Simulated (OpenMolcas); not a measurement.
# Nb²⁺ among point charges: CASSCF and CASPT2 levels and susceptibility

Aim: the splitting of the states of Nb²⁺ in the field of 6 point charges, its lowest levels with spin-orbit coupling and its magnetic susceptibility.

Program: OpenMolcas 26.06. Level of theory: state-averaged CASSCF and CASPT2, spin-orbit coupling by RASSI with atomic mean-field integrals. These are calculated values, not measurements, unless marked.

## 1. The system

- Species: Nb²⁺ (niobium, Z = 41, 39 electrons)
- Basis: ANO-RCC-VDZP [6s5p3d1f], 43 functions
- Scalar Hamiltonian: DKH2, point nucleus
- Inactive shells: 1s 2s 2p 3s 3p 3d 4s 4p
- Active space: 3 electrons in 5 orbitals (4d)
- Some configurations of this space: 4d3
- Orbitals: optimised for each spin and parity, averaged over all roots

The outer shells:

4d3
```
4d [↑ ][↑ ][↑ ][  ][  ]
```

The ion sits among 6 point charges of -0.85 e arranged as a tetragonal octahedron (D4h), 2.1 Å from the ion, with the axial distance 2.184 Å.

Each step is its own input file, run in one work folder so that later steps find the files of earlier ones. Labels, J, g values, rates, χT and fits are worked out afterwards by a script from the matrices that RASSI stores. The input lists half of the charges; inversion (Group=XYZ) makes the rest.

## 2. One- and two-electron integrals

File a.inp:

```
&GATEWAY
Coord
1

Nb 0.0 0.0 0.0
Basis=ANO-RCC-VDZP
Group=XYZ
NoMove
AngMom=0.0 0.0 0.0
AMFI
XField
3 Angstrom 0
2.100000 0.000000 0.000000 -0.850000
0.000000 2.100000 0.000000 -0.850000
0.000000 0.000000 2.184000 -0.850000
&SEWARD
```

Output:

```text
Basis set label: NB.ANO-RCC...6S5P3D1F.

      Electronic valence basis set:
      ------------------
      Associated Effective Charge  41.000000 au
      Associated Actual Charge     41.000000 au
      Nuclear Model: Point charge

      Shell  nPrim  nBasis  Cartesian Spherical Contaminant
         s      21       6        X
         p      18       5        X
         d      13       3                 X
         f       6       1                 X
                  Relativistic Douglas-Kroll-Hess integrals:
                    - DKH order of Hamiltonian: 2
                    - DKH order of Properties : 0
                  Atomic mean-field integrals
```

## 3. CASSCF: quartets of even parity, 10 roots

File a.inp:

```
&RASSCF
FileOrb=start.orb
Symmetry=1
Spin=4
nActEl=3 0 0
Inactive=9 9
Ras2=5 0
CIRoot=10 10 1
SDav=10
CIMx=300
Iter=120 100
PrWF=0.3
OrbListing=Nothing
MaxOrb=0
>>> COPY $Project.JobIph JOB001
```

start.orb holds the contracted functions of the basis, ordered by shell, or the orbitals of the step before.

Output, cut to the lines that bear on the results:

```text
[...]
      Number of active orbitals                  5
[...]
      Spin quantum number                      1.5
[...]
      Active orbitals                            5   0
[...]
      Number of CSFs                            10
      Number of root(s) required                10
[...]
      Convergence after 17 iterations
[...]
      Natural orbitals and occupation numbers for root  1
      sym 1:   1.000000   1.000000   0.000000   1.000000  -0.000000
      Natural orbitals and occupation numbers for root  2
      sym 1:   1.000000   0.988361   0.988361   0.011639   0.011639
      Natural orbitals and occupation numbers for root  3
      sym 1:   1.000000   0.011639   0.988361   0.988361   0.011639
::    RASSCF root number  1 Total energy:  -3818.68870563
::    RASSCF root number  2 Total energy:  -3818.65427663
::    RASSCF root number  3 Total energy:  -3818.65427663
[...]
::    RASSCF root number  7 Total energy:  -3818.62882175
::    RASSCF root number  8 Total energy:  -3818.59322754
::    RASSCF root number  9 Total energy:  -3818.59210302
::    RASSCF root number 10 Total energy:  -3818.59210302
```

## 4. CASSCF: doublets of even parity, 40 roots

File a.inp:

```
&RASSCF
FileOrb=start.orb
Symmetry=1
Spin=2
nActEl=3 0 0
Inactive=9 9
Ras2=5 0
CIRoot=40 40 1
SDav=40
CIMx=300
Iter=120 100
PrWF=0.3
OrbListing=Nothing
MaxOrb=0
>>> COPY $Project.JobIph JOB002
```

Output, cut to the lines that bear on the results:

```text
[...]
      Number of active orbitals                  5
[...]
      Spin quantum number                      0.5
[...]
      Active orbitals                            5   0
[...]
      Number of CSFs                            40
      Number of root(s) required                40
[...]
      Convergence after 17 iterations
[...]
      Natural orbitals and occupation numbers for root  1
      sym 1:   1.001418   0.968673   0.041556   0.968674   0.019679
      Natural orbitals and occupation numbers for root  2
      sym 1:   0.991532   0.956740   0.017497   0.991529   0.042701
      Natural orbitals and occupation numbers for root  3
      sym 1:   0.987763   0.953788   0.042470   0.987762   0.028217
::    RASSCF root number  1 Total energy:  -3818.63338282
::    RASSCF root number  2 Total energy:  -3818.63284370
::    RASSCF root number  3 Total energy:  -3818.63089425
[...]
::    RASSCF root number 27 Total energy:  -3818.54637425
::    RASSCF root number 28 Total energy:  -3818.54017461
::    RASSCF root number 29 Total energy:  -3818.54017456
::    RASSCF root number 30 Total energy:  -3818.53993311
```

## 5. RASSI: spin-orbit coupling between the states

File a.inp:

```
&RASSI
NrOfJobIphs=2 10 40
1 2 3 4 5 6 7 8 9 10
1 2 3 4 5 6 7 8 9 10 11 12 13 14 15 16 17 18 19 20 21 22 23 24 25 26 27
28 29 30 31 32 33 34 35 36 37 38 39 40
IphNames
JOB001
JOB002
EJob
SpinOrbit
DIPRint=1.0
SOCoupling=1000.0
Subsets=2
Property=9
'ANGMOM' 1 'ANGMOM' 2 'ANGMOM' 3 'MLTPL  1' 1 'MLTPL  1' 2 'MLTPL  1' 3
'AMFI' 1 'AMFI' 2 'AMFI' 3
SOProperty=3
'ANGMOM' 1 'ANGMOM' 2 'ANGMOM' 3
```

Output:

```text
SPIN-FREE ENERGIES:
  (Shifted by EMIN (a.u.) =      -3818.6887056294)

 SF State       Relative EMIN(au)   Rel lowest level(eV)    D:o, cm**(-1)      L_eff

     1             0.0000000000        0.0000000000              0.0000         3.0
     2             0.0344289948        0.9368606764           7556.2909         3.0
     3             0.0344289948        0.9368606764           7556.2909         3.0
     4             0.0372175211        1.0127403416           8168.3017         3.0
    11             0.0553228055        1.5054102297          12141.9524         3.9
     5             0.0553572183        1.5063466495          12149.5051         2.6
    12             0.0558619263        1.5200804527          12260.2757         3.9
    13             0.0578113786        1.5731277533          12688.1310         3.9
    14             0.0583880312        1.5888192683          12814.6916         3.9
    15             0.0583880478        1.5888197218          12814.6953         3.9
     6             0.0598838820        1.6295234435          13142.9929         2.8
     7             0.0598838820        1.6295234435          13142.9929         2.8
    16             0.0777416616        2.1154583798          17062.3225         3.5
    17             0.0777416684        2.1154585671          17062.3240         3.5
    18             0.0784983036        2.1360476596          17228.3863         3.6
    19             0.0848381660        2.3085641031          18619.8252         3.9
    20             0.0927693855        2.5243835794          20360.5267         4.4
    21             0.0927694094        2.5243842309          20360.5319         4.4
    22             0.0937539407        2.5511746920          20576.6116         4.3
    23             0.0940393456        2.5589409558          20639.2507         4.1
     8             0.0954780910        2.5980912112          20955.0188         1.7
    10             0.0966026079        2.6286908772          21201.8218         1.4
     9             0.0966026079        2.6286908772          21201.8218         1.4
    24             0.0971539689        2.6436941742          21322.8315         3.9
    25             0.0971540155        2.6436954401          21322.8417         3.9
    26             0.1018638613        2.7718568743          22356.5334         3.7
    27             0.1027580378        2.7961886555          22552.7825         3.7
    28             0.1106033173        3.0096695883          24274.6223         3.0
    29             0.1148084488        3.1240970451          25197.5420         3.5
    30             0.1148084959        3.1240983273          25197.5523         3.5
    31             0.1276215578        3.4727595038          28009.6944         2.9
    32             0.1309089834        3.5622149107          28731.2009         4.4
    33             0.1309090540        3.5622168306          28731.2164         4.4
    34             0.1350597446        3.6751628776          29642.1877         4.7
    35             0.1352342874        3.6799124278          29680.4954         3.2
    36             0.1352342967        3.6799126803          29680.4974         3.2
    37             0.1423313811        3.8730341864          31238.1274         3.1
    38             0.1485310192        4.0417349330          32598.7907         3.2
    39             0.1485310700        4.0417363156          32598.8018         3.2
    40             0.1487725150        4.0483063688          32651.7929         3.2
Eigenvalues of complex Hamiltonian:
   -----------------------------------
  (Shifted by EMIN (a.u.) =      -3818.6887056294)

 SO State       Relative EMIN(au)   Rel lowest level(eV)    D:o, cm**(-1)     J-value

     1            -0.0004715092        0.0000000000              0.0000         2.7
     2            -0.0004715092        0.0000000000              0.0000         2.7
     3            -0.0004576216        0.0003779032              3.0480         2.5
     4            -0.0004576216        0.0003779032              3.0480         2.5
     5             0.0331345431        0.9144672694           7375.6759         2.5
     6             0.0331345431        0.9144672694           7375.6759         2.5
     7             0.0339599921        0.9369288826           7556.8411         2.8
     8             0.0339599921        0.9369288826           7556.8411         2.8
     9             0.0341017072        0.9407851468           7587.9439         2.6
    10             0.0341017072        0.9407851468           7587.9439         2.6
    11             0.0347724716        0.9590375750           7735.1597         2.7
    12             0.0347724716        0.9590375750           7735.1597         2.7
    13             0.0364387955        1.0043805585           8100.8755         2.7
    14             0.0364387955        1.0043805585           8100.8755         2.7
    15             0.0370497610        1.0210057779           8234.9670         2.5
    16             0.0370497610        1.0210057779           8234.9670         2.5
    17             0.0536631083        1.4730779879          11881.1752         3.0
    18             0.0536631083        1.4730779879          11881.1752         3.0
    19             0.0545672806        1.4976817689          12079.6181         2.9
    20             0.0545672806        1.4976817689          12079.6181         2.9
    21             0.0552176836        1.5153801349          12222.3651         3.3
    22             0.0552176836        1.5153801349          12222.3651         3.3
    23             0.0554743333        1.5223639314          12278.6932         2.8
    24             0.0554743333        1.5223639314          12278.6932         2.8
    25             0.0566822862        1.5552340023          12543.8082         2.7
    26             0.0566822862        1.5552340023          12543.8082         2.7
    27             0.0571660301        1.5683973452          12649.9777         3.0
    28             0.0571660301        1.5683973452          12649.9777         3.0
    29             0.0582734353        1.5985313752          12893.0250         2.9
    30             0.0582734353        1.5985313752          12893.0250         2.9
    31             0.0590704550        1.6202193876          13067.9507         2.6
    32             0.0590704550        1.6202193876          13067.9507         2.6
    33             0.0612520427        1.6795834116          13546.7538         3.4
    34             0.0612520427        1.6795834116          13546.7538         3.4
    35             0.0614017295        1.6836565980          13579.6063         2.9
    36             0.0614017295        1.6836565980          13579.6063         2.9
    37             0.0620679395        1.7017850949          13725.8225         2.7
    38             0.0620679395        1.7017850949          13725.8225         2.7
    39             0.0775817561        2.1239375518          17130.7116         2.6
    40             0.0775817561        2.1239375518          17130.7116         2.6
    41             0.0781175345        2.1385168240          17248.3014         2.6
Weights of the five most important spin-orbit-free states for each spin-orbit state.

 SO State  Total energy (au)           Spin-free states, spin, and weights
 -------------------------------------------------------------------------------------------------------
    1        -0.000472       1 1.5  0.9890    3 1.5  0.0042    2 1.5  0.0042   18 0.5  0.0010    4 1.5  0.0005
    2        -0.000472       1 1.5  0.9890    3 1.5  0.0042    2 1.5  0.0042   18 0.5  0.0010    4 1.5  0.0005
    3        -0.000458       1 1.5  0.9897    4 1.5  0.0047    2 1.5  0.0018    3 1.5  0.0018   16 0.5  0.0008
    4        -0.000458       1 1.5  0.9897    4 1.5  0.0047    2 1.5  0.0018    3 1.5  0.0018   16 0.5  0.0008
    5         0.033135       2 1.5  0.4914    3 1.5  0.4914   11 0.5  0.0046    6 1.5  0.0037    7 1.5  0.0037
    6         0.033135       2 1.5  0.4914    3 1.5  0.4914   11 0.5  0.0046    6 1.5  0.0037    7 1.5  0.0037
    7         0.033960       2 1.5  0.4895    3 1.5  0.4895    1 1.5  0.0064    4 1.5  0.0058    5 1.5  0.0051
    8         0.033960       2 1.5  0.4895    3 1.5  0.4895    1 1.5  0.0064    4 1.5  0.0058    5 1.5  0.0051
    9         0.034102       3 1.5  0.4764    2 1.5  0.4764   12 0.5  0.0161    5 1.5  0.0139    4 1.5  0.0068
   10         0.034102       3 1.5  0.4764    2 1.5  0.4764   12 0.5  0.0161    5 1.5  0.0139    4 1.5  0.0068
   11         0.034772       3 1.5  0.4906    2 1.5  0.4906   13 0.5  0.0045    4 1.5  0.0038   12 0.5  0.0029
   12         0.034772       3 1.5  0.4906    2 1.5  0.4906   13 0.5  0.0045    4 1.5  0.0038   12 0.5  0.0029
```

These steps: 16 s of run time, 1 thread, shared host.

Spin-free states, with their symmetry labels:

```tsv
state	degeneracy	E (cm-1)	free-ion L (%)
4B1	1	0	F (100)
4E	2	7556	F (100)
4B2	1	8168	F (100)
2B1	1	12142	G (62)
4A2	1	12150	F (75)
2A1	1	12260	G (66)
2A2	1	12688	G (47)
2E	2	12815	G (43)
4E	2	13143	F (87)
2E	2	17062	D (45)
2B2	1	17228	D (41)
2A1	1	18620	G (100)
2E	2	20361	G (52)
2B2	1	20577	G (51)
2A2	1	20639	H (57)
4A2	1	20955	P (75)
4E	2	21202	P (86)
2E	2	21323	H (50)
2B1	1	22357	H (50)
2A1	1	22553	D (51)
2A2	1	24275	P (51)
2E	2	25198	H (42)
2B2	1	28010	D (58)
2E	2	28731	H (62)
```

With spin-orbit coupling:

```csv
E (cm-1),Degeneracy,Label,2S+1,g
0.0,2,E3/2,4,1.81 3.61 3.61
3.0,2,E1/2,4,0.00 0.00 5.44
7376,2,E3/2,4,1.11 1.11 3.60
7557,2,E3/2,4,0.16 1.55 1.55
7588,2,E1/2,4,0.31 2.89 2.89
7735,2,E1/2,4,3.27 3.34 3.34
8101,2,E3/2,4,2.18 3.53 3.53
8235,2,E1/2,4,0.00 0.00 6.50
11881,2,E3/2,4,0.53 0.53 5.08
12080,2,E1/2,4,1.43 3.39 3.39
12222,2,E3/2,2,1.47 1.47 1.71
12279,2,E1/2,2,0.67 0.67 1.81
12544,2,E1/2,2,0.55 0.55 4.89
12650,2,E3/2,4,0.17 0.17 2.31
12893,2,E1/2,2,0.52 1.24 1.24
13068,2,E3/2,4,0.33 0.33 4.59
13547,2,E3/2,4,1.27 1.27 2.46
13580,2,E1/2,4,2.99 3.28 3.28
13726,2,E1/2,4,2.30 2.98 2.98
17131,2,E1/2,2,0.23 0.23 1.04
17248,2,E3/2,2,0.33 0.33 1.11
17462,2,E3/2,2,0.55 1.92 1.92
18783,2,E1/2,2,2.69 2.69 2.69
20354,2,E3/2,2,0.04 0.04 1.08
```

The table of states holds 24 of 37 computed; the rest, higher up, is left out. Principal g values are given for doublets only; a zero marks a field direction without first-order Zeeman splitting.

Powder χT (cm³ K/mol): 1.36 at 2 K, 1.49 at 5 K, 1.52 at 10 K, 1.53 at 20 K, 1.54 at 50 K, 1.56 at 100 K, 1.57 at 150 K, 1.58 at 200 K, 1.60 at 250 K, 1.61 at 300 K.

Orbitals of the lowest block (energies include the constant potential of the surroundings):

```tsv
shell	space	energy (hartree)	mean occupation	⟨r²⟩ (bohr²)
1s	inactive	-700.6366	2.000	0.00172
2s	inactive	-100.2113	2.000	0.0292
2p	inactive	-89.2276	6.000	0.0231
3s	inactive	-17.3997	2.000	0.222
3p	inactive	-13.6992	6.000	0.229
3d	inactive	-7.6321	10.000	0.224
4s	inactive	-2.0684	2.000	1.53
4p	inactive	-0.9881	6.000	1.92
4d	RAS2		3.000	4.43
```

## 6. CASPT2: IPEA 0.25, imaginary shift 0.1 (closed shells correlated: 4s 4p)

File a.inp:

```
>>> COPY JOB001 $Project.JobIph
&CASPT2
Multistate=10 1 2 3 4 5 6 7 8 9 10
NoMult
Frozen=8 6
IPEA=0.25
Imaginary=0.1
MaxIter=60
WThr=0.0 0.3 0.05
PrWF=0.5
NoMix
>>> COPY JOB002 $Project.JobIph
&CASPT2
Multistate=40 1 2 3 4 5 6 7 8 9 10 11 12 13 14 15 16 17 18 19 20 21 22
23 24 25 26 27 28 29 30 31 32 33 34 35 36 37 38 39 40
NoMult
Frozen=8 6
IPEA=0.25
Imaginary=0.1
MaxIter=60
WThr=0.0 0.3 0.05
PrWF=0.5
NoMix
```

Output, cut to the lines that bear on the results:

```text
[...]
      Active orbitals                            5   0
[...]
      E2 (Variational):          -0.1970448727
      Total energy:           -3818.8857505021
[...]
::    CASPT2 Root  1     Total energy:  -3818.88575050
::    CASPT2 Root  2     Total energy:  -3818.84996830
[...]
::    CASPT2 Root 27     Total energy:  -3818.76102112
::    CASPT2 Root 28     Total energy:  -3818.75470072
::    CASPT2 Root 29     Total energy:  -3818.75470066
::    CASPT2 Root 30     Total energy:  -3818.75555962
```

Time for this run: 4.2 s (1 thread, shared host).

SS-CASPT2: lowest energy less the reference's lowest, -0.1970 hartree; reference weights 0.912 to 0.950.

States without spin-orbit coupling:

```tsv
state	degeneracy	E (cm-1)	free-ion L (%)
4B1	1	0	F (100)
4E	2	7853	F (100)
4B2	1	8626	F (100)
2A1	1	10252	G (66)
2B1	1	10439	G (62)
2A2	1	10825	G (47)
2E	2	10951	G (43)
4A2	1	11768	F (75)
4E	2	13204	F (87)
2B2	1	14378	D (41)
2E	2	14404	D (45)
2A1	1	16699	G (100)
2E	2	18459	G (52)
2A2	1	19025	H (57)
2E	2	19326	H (50)
2B2	1	19353	G (51)
2B1	1	19799	H (50)
4A2	1	19887	P (75)
4E	2	19891	P (86)
2A1	1	20163	D (51)
2A2	1	20744	P (51)
2E	2	22465	H (42)
2B2	1	24813	D (58)
2B1	1	27375	F (88)
```

With spin-orbit coupling:

| E (cm-1) | Degeneracy | Label | 2S+1 | g |
| --- | --- | --- | --- | --- |
| 0 | 2 | E3/2 | 4 | 1.82 3.62 3.62 |
| 4 | 2 | E1/2 | 4 | 0.00 0.00 5.47 |
| 7650 | 2 | E3/2 | 4 | 1.12 1.12 3.54 |
| 7790 | 2 | E1/2 | 4 | 1.75 3.01 3.01 |
| 7840 | 2 | E3/2 | 4 | 0.18 1.51 1.51 |
| 8010 | 2 | E1/2 | 4 | 1.80 3.55 3.55 |
| 8470 | 2 | E3/2 | 4 | 2.16 3.41 3.41 |
| 8670 | 2 | E1/2 | 4 | 0.02 0.02 6.43 |
| 10370 | 2 | E1/2 | 2 | 0.69 0.69 1.61 |
| 10480 | 2 | E3/2 | 2 | 1.37 1.94 1.94 |
| 10730 | 2 | E3/2 | 2 | 0.89 3.30 3.30 |
| 10810 | 2 | E1/2 | 2 | 1.50 1.50 4.63 |
| 11100 | 2 | E1/2 | 2 | 0.09 0.59 0.59 |
| 11850 | 2 | E1/2 | 4 | 1.38 3.39 3.39 |
| 11920 | 2 | E3/2 | 4 | 0.15 0.15 4.82 |
| 13030 | 2 | E3/2 | 4 | 1.74 1.74 4.36 |
| 13310 | 2 | E3/2 | 4 | 1.03 2.19 2.19 |
| 13410 | 2 | E1/2 | 4 | 1.40 2.97 2.97 |
| 13580 | 2 | E1/2 | 4 | 2.45 2.45 6.24 |
| 14570 | 2 | E1/2 | 2 | 0.23 0.23 1.22 |
| 14580 | 2 | E3/2 | 2 | 0.36 0.36 0.70 |
| 14820 | 2 | E3/2 | 2 | 1.06 1.16 1.16 |
| 16910 | 2 | E1/2 | 2 | 2.63 2.69 2.69 |
| 18460 | 2 | E3/2 | 2 | 0.12 0.12 0.97 |

Powder χT (cm³ K/mol): 1.33 at 2 K, 1.49 at 5 K, 1.53 at 10 K, 1.54 at 20 K, 1.55 at 50 K, 1.57 at 100 K, 1.58 at 150 K, 1.59 at 200 K, 1.60 at 250 K, 1.62 at 300 K.

## 7. The methods side by side

A. CASSCF
B. SS-CASPT2, IPEA 0.25, imaginary shift 0.1 (closed shells correlated: 4s 4p)

```tsv
method	ground state	first state of that spin (cm-1)	first gap with spin-orbit (cm-1)	χT at 300 K
A	4B1	4E 7556	3.0	1.61
B	4B1	4E 7853	3.6	1.62
```

## 8. What came out

```
                                            quantity                                                                        value
                                              method  SS-CASPT2, IPEA 0.25, imaginary shift 0.1 (closed shells correlated: 4s 4p)
                              spin-free ground state                                              4B1, 1-fold in its orbital part
first state of the same spin within the active space                                                              4E at 7850 cm⁻¹
                                        lowest level                                            2-fold E3/2, g = 1.82, 3.62, 3.62
                                          next level                                                                     3.6 cm⁻¹
                                         χT at 300 K                                                               1.62 cm³ K/mol
                           effective moment at 300 K                                                                      3.60 μB
```

Cost by method:

```tsv
method	time of its own steps	time with the reference
A. CASSCF	16 s	16 s
B. SS-CASPT2, IPEA 0.25, imaginary shift 0.1, +4s 4p	4.2 s	20 s
```

Times are of one thread on a shared host.

**Reading.** The spin-free ground state (4B1) comes to 100 % from free-ion F terms and keeps the highest spin of the shell. χT at 300 K is 1.62, against 1.88 cm³ K/mol for the spin alone, so spin-orbit coupling lowers it. The field of point charges can differ much from that of real complexes. Point charges carry no covalency, so the field is a model and not that of real ligands.

Of two timed runs behind this, the shorter took 4.2 s of wall time and the longer 16 s, on one thread (processor not recorded).
